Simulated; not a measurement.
# BeSeO4: further runs on a relaxed guess, part 2 of 3

This session takes a relaxed cell of BeSeO4 and sets out to see whether it has a gap, which orbitals make up the states near it and how charge is shared, tighten the relaxation and test it by its phonons.

DFT PBE, scalar-relativistic, plane waves, PAW. The steps go on from the part before.

## 3. A stricter relaxation, on the response runs' mesh and smearing

input.yaml

```yaml
crystal:
  lattice:
    - [2.8752718687, -3.9977086929, 0.0]
    - [2.8752718687, 3.9977086929, 0.0]
    - [0.0, 0.0, 2.6919705642]
  atoms:
    - { symbol: Be, position: [0.0, 0.0, 0.0] }
    - { symbol: Se, position: [0.5, 0.5, 0.5] }
    - { symbol: O, position: [0.6569263806, 0.3430736194, 0.0] }
    - { symbol: O, position: [0.813160979, 0.813160979, 0.5] }
    - { symbol: O, position: [0.3430736194, 0.6569263806, 0.0] }
    - { symbol: O, position: [0.186839021, 0.186839021, 0.5] }
basis:
  ecutwfc: 420
kpoints:
  mp_grid: { grid: [6, 6, 12] }
hamiltonian:
  xc: pbe
scf:
  occupations: { method: fixed }
output:
  forces: true
  stress: true
  eigenvalues: true
  write_density: true
  write_potential: true
  elf: true
  volumetric_format: npy
relax:
  adjacent_minimum: "off"
  f_tol: 0.001
  max_steps: 60
  cell: { stress_tol: 0.01 }
```

The run is started by

```sh
dft run input.yaml --threads 1 --pin off --max-ram 2560MiB --backend cpu --events-out ev --progress --plain --runs-dir out
```

The log of the run:

```text
Warning: RAYON_NUM_THREADS=1 ignored (pool sized by the plan → 1); use --threads N
[... 10 set-up lines as earlier in the session ...]
Crystal: 6 atoms, lattice volume = 61.886 Å³
Basis set: ecut = 420 eV, 1233 PW (Γ), exchange–correlation on 72×72×36 points (8 copies of the dense FFT grid, shifted against one another)
Bands: 27, of which v1, the nominal top of the filled ones, is band 21 counted from 1 (20 counted from 0)
[... 2 set-up lines as earlier in the session ...]
k-points: 91 of 432
[... 10 set-up lines as earlier in the session ...]
SCF iter   1: F=—  HF=-7827.471058 eV  |F-HF|=—  |Δ(HF+E_count)|=         —  Δρ=5.87e-3  dr2=2.10e-2  ethr=1.77e-3  ⟨swp⟩=4.5  Hψ=10278  notcnv=0  defer=355
preconditioner: auto → none  [insulator: Δε(μ)=0.912 eV  Ē_g=15.254 eV  n_scr=10 (ndim 8)  ℏωp=26.7 eV  f_vac=0.096  ε∞_Penn≈4.1]
SCF iter   2: F=—  HF=-7827.471011 eV  |F-HF|=—  |Δ(HF+E_count)|=   4.78e-5  Δρ=5.60e-3  dr2=1.77e-2  ethr=5.00e-5  ⟨swp⟩=3.0  Hψ=4475  notcnv=0  defer=364
SCF iter   3: F=—  HF=-7827.467773 eV  |F-HF|=—  |Δ(HF+E_count)|=   3.24e-3  Δρ=1.77e-3  dr2=1.19e-3  ethr=4.20e-5  ⟨swp⟩=2.4  Hψ=3438  notcnv=0  defer=364
SCF iter   4: F=—  HF=-7827.467953 eV  |F-HF|=—  |Δ(HF+E_count)|=   1.80e-4  Δρ=7.14e-4  dr2=1.07e-4  ethr=2.83e-6  ⟨swp⟩=2.2  Hψ=3474  notcnv=0  defer=364
SCF iter   5: F=—  HF=-7827.468080 eV  |F-HF|=—  |Δ(HF+E_count)|=   1.28e-4  Δρ=1.71e-4  dr2=9.36e-6  ethr=2.54e-7  ⟨swp⟩=2.2  Hψ=3582  notcnv=0  defer=202
SCF iter   6: F=—  HF=-7827.468104 eV  |F-HF|=—  |Δ(HF+E_count)|=   2.35e-5  Δρ=5.36e-5  dr2=8.78e-7  ethr=2.23e-8  ⟨swp⟩=2.1  Hψ=3553  notcnv=0  defer=116
SCF iter   7: F=-7827.468105 eV  HF=-7827.468105 eV  |F-HF|=6.97e-8  |Δ(HF+E_count)|=   5.91e-7  Δρ=1.51e-5  dr2=4.71e-8  ethr=2.38e-10  ⟨swp⟩=12.3  Hψ=19338  notcnv=0
SCF 1 converged in 7 iterations: F = -7827.468105 eV  dr2 = 4.71e-8
relax step   1: F+E_penalty+E_count = -7827.46810463 eV  Δ(F+E_penalty+E_count) = +0.000e0 eV  max|allowed force component| = 2.629e-3 eV/Å  Δτ_max = 0.0000 Å  P = +0.013 GPa  Ω = 61.886 Å³  (7 SCF iters, dr2 threshold 1.00e-7 eV, accepted)
Crystal: 6 atoms, lattice volume = 61.907 Å³
Initial density: handed on by an earlier stage of this run
Initial wavefunctions: those handed on with the density
iter 1 solved again at ethr=7.60e-9 eV; its pass at ethr=3.10e-3 eV (dr2=3.19e-6 eV) is discarded
SCF iter   1: F=—  HF=-7827.467985 eV  |F-HF|=—  |Δ(HF+E_count)|=         —  Δρ=1.02e-4  dr2=3.16e-6  ethr=7.60e-9  ⟨swp⟩=2.3  Hψ=10425  notcnv=0  defer=116
preconditioner: auto → none  [insulator: Δε(μ)=0.928 eV  Ē_g=15.240 eV  n_scr=10 (ndim 8)  ℏωp=26.7 eV  f_vac=0.099  ε∞_Penn≈4.1]
SCF iter   2: F=—  HF=-7827.468002 eV  |F-HF|=—  |Δ(HF+E_count)|=   1.67e-5  Δρ=8.24e-5  dr2=3.06e-6  ethr=7.54e-9  ⟨swp⟩=2.0  Hψ=3515  notcnv=0  defer=116
SCF iter   3: F=—  HF=-7827.468001 eV  |F-HF|=—  |Δ(HF+E_count)|=   4.99e-7  Δρ=3.88e-5  dr2=3.05e-7  ethr=7.28e-9  ⟨swp⟩=2.0  Hψ=3237  notcnv=0  defer=116
SCF iter   4: F=—  HF=-7827.468001 eV  |F-HF|=—  |Δ(HF+E_count)|=   3.49e-8  Δρ=1.18e-5  dr2=3.11e-8  ethr=7.26e-10  ⟨swp⟩=2.3  Hψ=3176  notcnv=0  defer=116
SCF iter   5: F=-7827.468001 eV  HF=-7827.468001 eV  |F-HF|=4.17e-10  |Δ(HF+E_count)|=   4.59e-9  Δρ=2.82e-6  dr2=1.37e-9  ethr=1.99e-11  ⟨swp⟩=10.1  Hψ=16478  notcnv=0
SCF 2 converged in 5 iterations: F = -7827.468001 eV  dr2 = 1.37e-9
relax step   2: F+E_penalty+E_count = -7827.46800140 eV  Δ(F+E_penalty+E_count) = +1.032e-4 eV  max|allowed force component| = 2.650e-3 eV/Å  Δτ_max = 0.0005 Å  P = +0.005 GPa  Ω = 61.907 Å³  energy of the carried Pulay correction = -1.069e-4 eV  (5 SCF iters, dr2 threshold 8.37e-9 eV, accepted)
Crystal: 6 atoms, lattice volume = 61.915 Å³
iter 1 solved again at ethr=6.17e-10 eV; its pass at ethr=3.10e-3 eV (dr2=2.59e-7 eV) is discarded
SCF iter   1: F=—  HF=-7827.467945 eV  |F-HF|=—  |Δ(HF+E_count)|=         —  Δρ=3.03e-5  dr2=2.43e-7  ethr=6.17e-10  ⟨swp⟩=2.3  Hψ=10482  notcnv=0  defer=27
preconditioner: auto → none  [insulator: Δε(μ)=0.929 eV  Ē_g=15.240 eV  n_scr=10 (ndim 8)  ℏωp=26.7 eV  f_vac=0.099  ε∞_Penn≈4.1]
SCF iter   2: F=—  HF=-7827.467961 eV  |F-HF|=—  |Δ(HF+E_count)|=   1.63e-5  Δρ=1.56e-5  dr2=5.78e-8  ethr=5.79e-10  ⟨swp⟩=2.0  Hψ=3797  notcnv=0  defer=27
SCF iter   3: F=—  HF=-7827.467961 eV  |F-HF|=—  |Δ(HF+E_count)|=   5.29e-9  Δρ=7.65e-6  dr2=2.20e-8  ethr=1.38e-10  ⟨swp⟩=2.0  Hψ=3273  notcnv=0  defer=27
SCF iter   4: F=—  HF=-7827.467961 eV  |F-HF|=—  |Δ(HF+E_count)|=   1.80e-9  Δρ=4.34e-6  dr2=1.01e-8  ethr=5.23e-11  ⟨swp⟩=2.0  Hψ=3449  notcnv=0  defer=27
SCF iter   5: F=-7827.467961 eV  HF=-7827.467961 eV  |F-HF|=8.19e-12  |Δ(HF+E_count)|=   1.70e-9  Δρ=9.12e-7  dr2=1.83e-10  ethr=3.66e-12  ⟨swp⟩=7.5  Hψ=15947  notcnv=0
SCF 3 converged in 5 iterations: F = -7827.467961 eV  dr2 = 1.83e-10
relax step   3: F+E_penalty+E_count = -7827.46796107 eV  Δ(F+E_penalty+E_count) = +4.033e-5 eV  max|allowed force component| = 6.294e-4 eV/Å  Δτ_max = 0.0001 Å  P = +0.002 GPa  Ω = 61.915 Å³  energy of the carried Pulay correction = -1.480e-4 eV  (5 SCF iters, dr2 threshold 1.54e-9 eV, accepted)
[... from here on, the SCF cycles and remarks between the steps are left out ...]
relax step   4: F+E_penalty+E_count = -7827.46812656 eV  Δ(F+E_penalty+E_count) = -1.655e-4 eV  max|allowed force component| = 6.379e-4 eV/Å  Δτ_max = 0.0000 Å  P = +0.006 GPa  Ω = 61.915 Å³  stress off target by 5.30e-2 GPa  SCF on the basis re-selected at this cell (its energy is not comparable with the rows above)  (8 SCF iters)
relax step   5: F+E_penalty+E_count = -7827.46772004 eV  Δ(F+E_penalty+E_count) = +4.065e-4 eV  max|allowed force component| = 3.187e-3 eV/Å  Δτ_max = 0.0015 Å  P = -0.009 GPa  Ω = 61.996 Å³  energy of the carried Pulay correction = -4.220e-4 eV  (6 SCF iters, dr2 threshold 7.02e-9 eV, accepted)
relax step   6: F+E_penalty+E_count = -7827.46757748 eV  Δ(F+E_penalty+E_count) = +1.426e-4 eV  max|allowed force component| = 1.481e-3 eV/Å  Δτ_max = 0.0007 Å  P = -0.002 GPa  Ω = 62.024 Å³  energy of the carried Pulay correction = -5.664e-4 eV  (6 SCF iters, dr2 threshold 1.42e-9 eV, accepted)
relax step   7: F+E_penalty+E_count = -7827.46756475 eV  Δ(F+E_penalty+E_count) = +1.274e-5 eV  max|allowed force component| = 9.554e-5 eV/Å  Δτ_max = 0.0001 Å  P = -0.000 GPa  Ω = 62.026 Å³  energy of the carried Pulay correction = -5.792e-4 eV  (5 SCF iters, dr2 threshold 1.37e-10 eV, accepted)
relax step   8: F+E_penalty+E_count = -7827.46811469 eV  Δ(F+E_penalty+E_count) = -5.499e-4 eV  max|allowed force component| = 1.357e-4 eV/Å  Δτ_max = 0.0000 Å  P = +0.008 GPa  Ω = 62.026 Å³  stress off target by 2.42e-2 GPa  SCF on the basis re-selected at this cell (its energy is not comparable with the rows above)  (8 SCF iters)
relax step   9: F+E_penalty+E_count = -7827.46782491 eV  Δ(F+E_penalty+E_count) = +2.898e-4 eV  max|allowed force component| = 8.431e-5 eV/Å  Δτ_max = 0.0012 Å  P = -0.006 GPa  Ω = 62.083 Å³  energy of the carried Pulay correction = -2.940e-4 eV  (6 SCF iters, dr2 threshold 1.46e-9 eV, accepted)
relax step  10: F+E_penalty+E_count = -7827.46814985 eV  Δ(F+E_penalty+E_count) = -3.249e-4 eV  max|allowed force component| = 5.201e-5 eV/Å  Δτ_max = 0.0000 Å  P = +0.003 GPa  Ω = 62.083 Å³  stress off target by 1.45e-2 GPa  SCF on the basis re-selected at this cell (its energy is not comparable with the rows above)  (7 SCF iters)
relax step  11: F+E_penalty+E_count = -7827.46801623 eV  Δ(F+E_penalty+E_count) = +1.336e-4 eV  max|allowed force component| = 7.377e-5 eV/Å  Δτ_max = 0.0006 Å  P = +0.003 GPa  Ω = 62.109 Å³  energy of the carried Pulay correction = -1.355e-4 eV  (6 SCF iters, dr2 threshold 5.23e-10 eV, accepted)
relax step  12: F+E_penalty+E_count = -7827.46815921 eV  Δ(F+E_penalty+E_count) = -1.430e-4 eV  max|allowed force component| = 5.753e-5 eV/Å  Δτ_max = 0.0000 Å  P = +0.005 GPa  Ω = 62.109 Å³  stress off target by 1.09e-2 GPa  SCF on the basis re-selected at this cell (its energy is not comparable with the rows above)  (7 SCF iters)
relax step  13: F+E_penalty+E_count = -7827.46800134 eV  Δ(F+E_penalty+E_count) = +1.579e-4 eV  max|allowed force component| = 7.891e-4 eV/Å  Δτ_max = 0.0007 Å  P = +0.004 GPa  Ω = 62.140 Å³  energy of the carried Pulay correction = -1.591e-4 eV  (6 SCF iters, dr2 threshold 2.96e-10 eV, accepted)
relax step  14: F+E_penalty+E_count = -7827.46821254 eV  Δ(F+E_penalty+E_count) = -2.112e-4 eV  max|allowed force component| = 7.921e-4 eV/Å  Δτ_max = 0.0000 Å  P = +0.005 GPa  Ω = 62.140 Å³  stress off target by 1.21e-2 GPa  SCF on the basis re-selected at this cell (its energy is not comparable with the rows above)  (8 SCF iters)
relax step  15: F+E_penalty+E_count = -7827.46809641 eV  Δ(F+E_penalty+E_count) = +1.161e-4 eV  max|allowed force component| = 2.277e-4 eV/Å  Δτ_max = 0.0004 Å  P = -0.003 GPa  Ω = 62.163 Å³  energy of the carried Pulay correction = -1.165e-4 eV  (6 SCF iters, dr2 threshold 3.68e-10 eV, accepted)
iter 1 solved again at ethr=6.32e-8 eV; its pass at ethr=3.10e-3 eV (dr2=2.65e-5 eV) is discarded
SCF iter   1: F=—  HF=-7827.468194 eV  |F-HF|=—  |Δ(HF+E_count)|=         —  Δρ=2.87e-5  dr2=1.59e-8  ethr=6.32e-8  ⟨swp⟩=3.0  Hψ=16558  notcnv=0  defer=364
preconditioner: auto → none  [insulator: Δε(μ)=0.942 eV  Ē_g=15.230 eV  n_scr=10 (ndim 8)  ℏωp=26.6 eV  f_vac=0.103  ε∞_Penn≈4.1]
SCF iter   2: F=—  HF=-7827.468215 eV  |F-HF|=—  |Δ(HF+E_count)|=   2.12e-5  Δρ=1.45e-5  dr2=7.09e-9  ethr=3.79e-11  ⟨swp⟩=3.0  Hψ=4945  notcnv=0  defer=344
SCF iter   3: F=—  HF=-7827.468217 eV  |F-HF|=—  |Δ(HF+E_count)|=   1.92e-6  Δρ=7.35e-6  dr2=1.27e-9  ethr=1.69e-11  ⟨swp⟩=2.0  Hψ=3370  notcnv=0  defer=344
SCF iter   4: F=—  HF=-7827.468218 eV  |F-HF|=—  |Δ(HF+E_count)|=   6.41e-7  Δρ=1.72e-6  dr2=5.01e-10  ethr=3.02e-12  ⟨swp⟩=2.0  Hψ=3640  notcnv=0  defer=344
SCF iter   5: F=—  HF=-7827.468218 eV  |F-HF|=—  |Δ(HF+E_count)|=   2.68e-8  Δρ=4.27e-7  dr2=1.04e-10  ethr=1.19e-12  ⟨swp⟩=2.0  Hψ=3334  notcnv=0  defer=344
SCF iter   6: F=—  HF=-7827.468218 eV  |F-HF|=—  |Δ(HF+E_count)|=  5.12e-10  Δρ=1.44e-7  dr2=8.85e-12  ethr=1.00e-12  ⟨swp⟩=1.1  Hψ=2345  notcnv=0  defer=344
SCF iter   7: F=-7827.468218 eV  HF=-7827.468218 eV  |F-HF|=1.00e-11  |Δ(HF+E_count)|=  4.73e-11  Δρ=5.06e-8  dr2=6.93e-13  ethr=1.00e-12  ⟨swp⟩=10.6  Hψ=13557  notcnv=0
SCF 16 converged in 7 iterations: F = -7827.468218 eV  dr2 = 6.93e-13
relax step  16: F+E_penalty+E_count = -7827.46821798 eV  Δ(F+E_penalty+E_count) = -1.216e-4 eV  max|allowed force component| = 2.409e-4 eV/Å  Δτ_max = 0.0000 Å  P = +0.000 GPa  Ω = 62.163 Å³  stress off target by 3.61e-3 GPa  SCF on the basis re-selected at this cell (its energy is not comparable with the rows above)  (7 SCF iters)
basis re-selected at this cell: Δ(F+E_penalty+E_count) = -1.216e-4 eV, ΔP = +0.003 GPa vs the last step (what re-selecting the basis moved, of the pressure what is left beyond the Pulay correction that the steps carried, after the strain that the cell walked since its last selection, with what the two solves' SCF thresholds leave and, on support functions, any second-order correction that the steps lacked; it is no measure of the basis error at this ecutwfc). This SCF's stress stands 3.61e-3 GPa from its target on what of the cell is left free (relax.cell.stress_tol is 1.00e-2 GPa) and its largest allowed force component is 2.41e-4 eV/Å (relax.f_tol is 1.00e-3 eV/Å): within both
SCF converged after 7 iterations
Free energy (F): -7827.468218 eV
Harris-Foulkes:  -7827.468218 eV  (|F-HF|=1.00e-11)
Internal energy: -7827.468218 eV  (E = F + TS)
E sigma→0 (E₀):  -7827.468218 eV
Fermi energy:    6.233489 eV
--- Per-component energies (eV) ---
  E_band       = -501.379933
  E_kinetic    = 839.697215
  E_local      = -4785.381884  (includes V_loc(G=0)·N_el)
  E_nonlocal   = -386.373059
  E_hartree    = 2133.077156
  E_xc         = -416.426626
  E_vxc        = -492.801234  (∫ρ·V_xc dr)
  E_paw        = -2613.083447  (= ΣΔE_a)
  E_vpaw       = 57.316001  (= ΣTr[D̂ρ^β])
  E_aug_tail   = 0.008729  (compensation charges beyond the density's cutoff)
  E_ewald      = -2598.986300
  E_smearing   = -0.000000  (= −TS)
  E_closure    = -0.000000  (closes the sum)
  Σ components = -7827.468218   (vs F -7827.468218, Δ=0.00e0)
--- Forces (eV/Å), atoms counted from 1 ---
  atom   1  Be    -0.00000000     0.00000000     0.00000000
  atom   2  Se    -0.00000000     0.00000000     0.00000000
  atom   3  O      0.00000000     0.00004037     0.00000000
  atom   4  O      0.00024090     0.00000000     0.00000000
  atom   5  O      0.00000000    -0.00004037     0.00000000
  atom   6  O     -0.00024090     0.00000000     0.00000000
  max |Σ_I F_I| component: 0.00e0 eV/Å
--- Stress (GPa, compression-positive) ---
       -0.001750       0.000000       0.000000
        0.000000       0.003612       0.000000
        0.000000       0.000000      -0.001221
  P = ⅓ Tr σ = 0.0002 GPa (0.002 kbar)
--- Band table (eV; the first three rows and the last of 91) ---
  k-point 0: bands = ["-44.7373", "-44.7096", "-44.6575", "-44.6449", "-44.6409", "-16.7491", "-12.7265", "-11.9678", "-11.6399", "-4.5719", "0.0944", "0.6863", "1.8825", "1.8826", "2.2406", "3.5401", "4.2252", "4.5066", "5.2409", "5.2498", "6.2335", "7.1753", "10.4638", "13.6693", "13.8898", "15.2227", "15.9549"]
  k-point 1: bands = ["-44.7345", "-44.7111", "-44.6570", "-44.6457", "-44.6408", "-16.6397", "-12.6498", "-11.9194", "-11.6388", "-4.7068", "0.1733", "0.2181", "1.7584", "2.0104", "2.3218", "3.2240", "3.9650", "4.5360", "4.5726", "5.5978", "6.2038", "7.5741", "10.9784", "13.2388", "14.4430", "15.3060", "15.9074"]
  k-point 2: bands = ["-44.7268", "-44.7153", "-44.6555", "-44.6479", "-44.6406", "-16.3150", "-12.4305", "-11.7834", "-11.6538", "-5.1715", "-0.4926", "0.4004", "1.0638", "2.0762", "2.5598", "2.9584", "3.3460", "3.6519", "4.6066", "5.6819", "6.1049", "8.2960", "12.1220", "12.8407", "15.2425", "15.4331", "15.7575"]
  k-point 90: bands = ["-44.7324", "-44.6992", "-44.6568", "-44.6456", "-44.6395", "-13.4495", "-13.1428", "-11.3969", "-11.1689", "-7.7629", "-2.5209", "-0.8934", "0.6978", "1.6995", "1.7640", "2.0440", "3.9438", "4.7485", "4.8139", "4.8652", "5.1536", "8.1301", "13.1404", "13.8737", "14.6777", "14.9900", "18.7182"]
--- Relaxed structure (10 steps of the walk, 10 accepted, 6 SCFs on fresh bases) ---
  F+E_penalty+E_count = -7827.46821798 eV   max|allowed force component| = 2.409e-4 eV/Å   (the final SCF, on the basis selected at the relaxed cell)
  cell:  # Å, volume = 62.1628 Å³
    - [2.875244400646787, -4.016692400664312, 0.0]
    - [2.875244400646787, 4.016692400664312, 0.0]
    - [0.0, 0.0, 2.691270969244053]
  atoms:
    - { symbol: Be, position: [4.857651960169648e-21, -4.182544610523179e-21, 0.0] }
    - { symbol: Se, position: [0.5, 0.5, 0.5] }
    - { symbol: O, position: [0.6562097284164761, 0.3437902715835238, 0.0] }
    - { symbol: O, position: [0.8132189842269103, 0.8132189842269103, 0.5] }
    - { symbol: O, position: [0.3437902715835238, 0.6562097284164761, 0.0] }
    - { symbol: O, position: [0.18678101577308986, 0.18678101577308986, 0.5] }
```

It took 3.1 min on 1 thread of AMD EPYC 7R43 (Zen 3), shared host; peak memory 0.48 GiB.

Relaxation path:

```
step  E - E(step 1) (eV/cell)  largest force component (eV/Å)  pressure (GPa)  volume (Å³)
   1                   0.0000                          0.0026            0.01        61.89
   2                   0.0001                          0.0027            0.00        61.91
   3                   0.0001                          0.0006            0.00        61.92
   4                   0.0000                          0.0006            0.01        61.92
   5                   0.0004                          0.0032           -0.01        62.00
   6                   0.0005                          0.0015            0.00        62.02
   7                   0.0005                          0.0001            0.00        62.03
   8                   0.0000                          0.0001            0.01        62.03
   9                   0.0003                          0.0001           -0.01        62.08
  10                   0.0000                          0.0001            0.00        62.08
  11                   0.0001                          0.0001            0.00        62.11
  12                  -0.0001                          0.0001            0.01        62.11
  13                   0.0001                          0.0008            0.00        62.14
  14                  -0.0001                          0.0008            0.01        62.14
  15                   0.0000                          0.0002            0.00        62.16
  16                  -0.0001                          0.0002            0.00        62.16
```

Step 1 is the start. Steps 4, 8, 10, 12, 14, 16 each repeat the geometry before them on a plane-wave basis chosen anew, so the energy can jump there without any move.

Lengths and angles in the start's conventional setting:

|  | before | after | change |
| --- | --- | --- | --- |
| a (Å) | 5.751 | 5.750 | 0.0 % |
| b (Å) | 7.995 | 8.033 | +0.5 % |
| c (Å) | 2.692 | 2.691 | 0.0 % |
| volume (Å³/atom) | 10.31 | 10.36 | +0.4 % |
| shortest distance (Å) | 1.722 | 1.722 | 0.0 % |
| space group (0.01 Å) | Cmmm | Cmmm | same |

The run keeps the 8 symmetry operations of the start, so it could not have lowered the symmetry.

The maps below are laid out on this run's own conventional cell (a, b, c = 5.750, 8.033, 2.691 Å).

Density in a lattice plane of the grid's cell (edges 5.75 and 2.69 Å, at 0.000 of the third edge), which holds Be and Se and O.

Ten even steps from '0' (0.04 e/Å³) to '9' (40.66 e/Å³):
```
000000000000000000000000
000000000000000000000000
000000000000100000000000
000011000013531000011000
000111100026962000111100
000011000013531000011000
000000000000100000000000
000000000000000000000000
000000000000000000000000
000000000000000000000000
```
Columns run along the first of these edges and rows up along the second, over one cell in 24 and 10 even steps from the bottom left corner. Atoms in the plane (fractional): Be at (0.00, 0.00), Se at (0.50, 0.50), O at (0.81, 0.50), O at (0.19, 0.50).

ELF in the same plane.

Values, 6 rows by 12 columns:
```
0.06 0.59 0.71 0.42 0.13 0.29 0.42 0.29 0.13 0.42 0.71 0.59
0.14 0.76 0.81 0.74 0.51 0.56 0.43 0.56 0.51 0.74 0.81 0.76
0.10 0.68 0.31 0.56 0.72 0.51 0.12 0.51 0.72 0.56 0.31 0.68
0.14 0.76 0.81 0.74 0.51 0.56 0.43 0.56 0.51 0.74 0.81 0.76
0.06 0.59 0.71 0.42 0.13 0.29 0.42 0.29 0.13 0.42 0.71 0.59
0.00 0.05 0.11 0.04 0.03 0.10 0.14 0.10 0.03 0.04 0.11 0.05
```
Columns run along the first of these edges and rows up along the second, over one cell in 12 and 6 even steps from the bottom left corner. Atoms in the plane (fractional): Be at (0.00, 0.00), Se at (0.50, 0.50), O at (0.81, 0.50), O at (0.19, 0.50).

Both are smooth fields of the valence electrons: close to the nuclei they are not physical.

Maxima of ELF outside the ion cores: 0.90 beside O, off the lines to its neighbours, 0.6 Å from O; 0.88 on the O–Be line, 0.7 Å from O; 0.77 on the O–Se line, 0.6 Å from O.

## 4. A further run, with the input changed

input.yaml

```yaml
crystal:
  lattice:
    - [2.8752444006, -4.0166924007, 0.0]
    - [2.8752444006, 4.0166924007, 0.0]
    - [0.0, 0.0, 2.6912709692]
  atoms:
    - { symbol: Be, position: [0.0, 0.0, 0.0] }
    - { symbol: Se, position: [0.5, 0.5, 0.5] }
    - { symbol: O, position: [0.6562097284, 0.3437902716, 0.0] }
    - { symbol: O, position: [0.8132189842, 0.8132189842, 0.5] }
    - { symbol: O, position: [0.3437902716, 0.6562097284, 0.0] }
    - { symbol: O, position: [0.1867810158, 0.1867810158, 0.5] }
basis:
  ecutwfc: 420
kpoints:
  mp_grid: { grid: [6, 6, 12] }
hamiltonian:
  xc: gga
scf:
  occupations: { method: fixed }
  max_iter: 50
output:
  forces: true
  eigenvalues: true
  stress: true
```

The run is started by

```sh
dft run input.yaml --threads 1 --pin off --max-ram 2560MiB --backend cpu --events-out ev --progress --plain --runs-dir out
```

The log of the run:

```text
Error: YAML parse error: error: line 18 column 7: hamiltonian.xc: unknown variant `gga`, expected one of `lda`, `lda-pw`, `pw92`, `pbe`, `pbesol`, `rpbe`, `revpbe`, `blyp`, `pbe0`, `revpbe0`, `b3lyp`, `b3lyp5`, `hse06`, `wpbeh`, `hiss`, `lc_wpbe`, `cam_b3lyp`, `hf`, `r2scan`, `r2scanh`, `r2scan0`, `r2scan50`
  --> <input>:18:7
   |
16 |   mp_grid: { grid: [6, 6, 12] }
17 | hamiltonian:
18 |   xc: gga
   |       ^ hamiltonian.xc: unknown variant `gga`, expected one of `lda`, `lda-pw`, `pw92`, `pbe`, `pbesol`, `rpbe`, `revpbe`, `blyp`, `pbe0`, `revpbe0`, `b3lyp`, `b3lyp5`, `hse06`, `wpbeh`, `hiss`, `lc_wpbe`, `cam_b3lyp`, `hf`, `r2scan`, `r2scanh`, `r2scan0`, `r2scan50`
19 | scf:
20 |   occupations: { method: fixed }
   |
```

Run time: 0.07 s. Hardware: 1 thread of AMD EPYC 7R43 (Zen 3), shared host; peak memory 0.028 GiB.

## 5. Reading the log

The program refused the input before any cycle. The line that matters: «line 18 column 7: hamiltonian.xc: unknown variant `gga`, expected one of `lda`, `lda-pw`, `pw92`, `pbe`, `pbesol`, `rpbe`, `revpbe`, `blyp`, ...»

Look at the input: hamiltonian.xc is gga. The functional or method isn't one that the program knows by that name.

Fix: set hamiltonian.xc to pbe. Any name on the list would pass the check; a listed functional of a like name need not be the same functional.

[end of part 2 of 3]
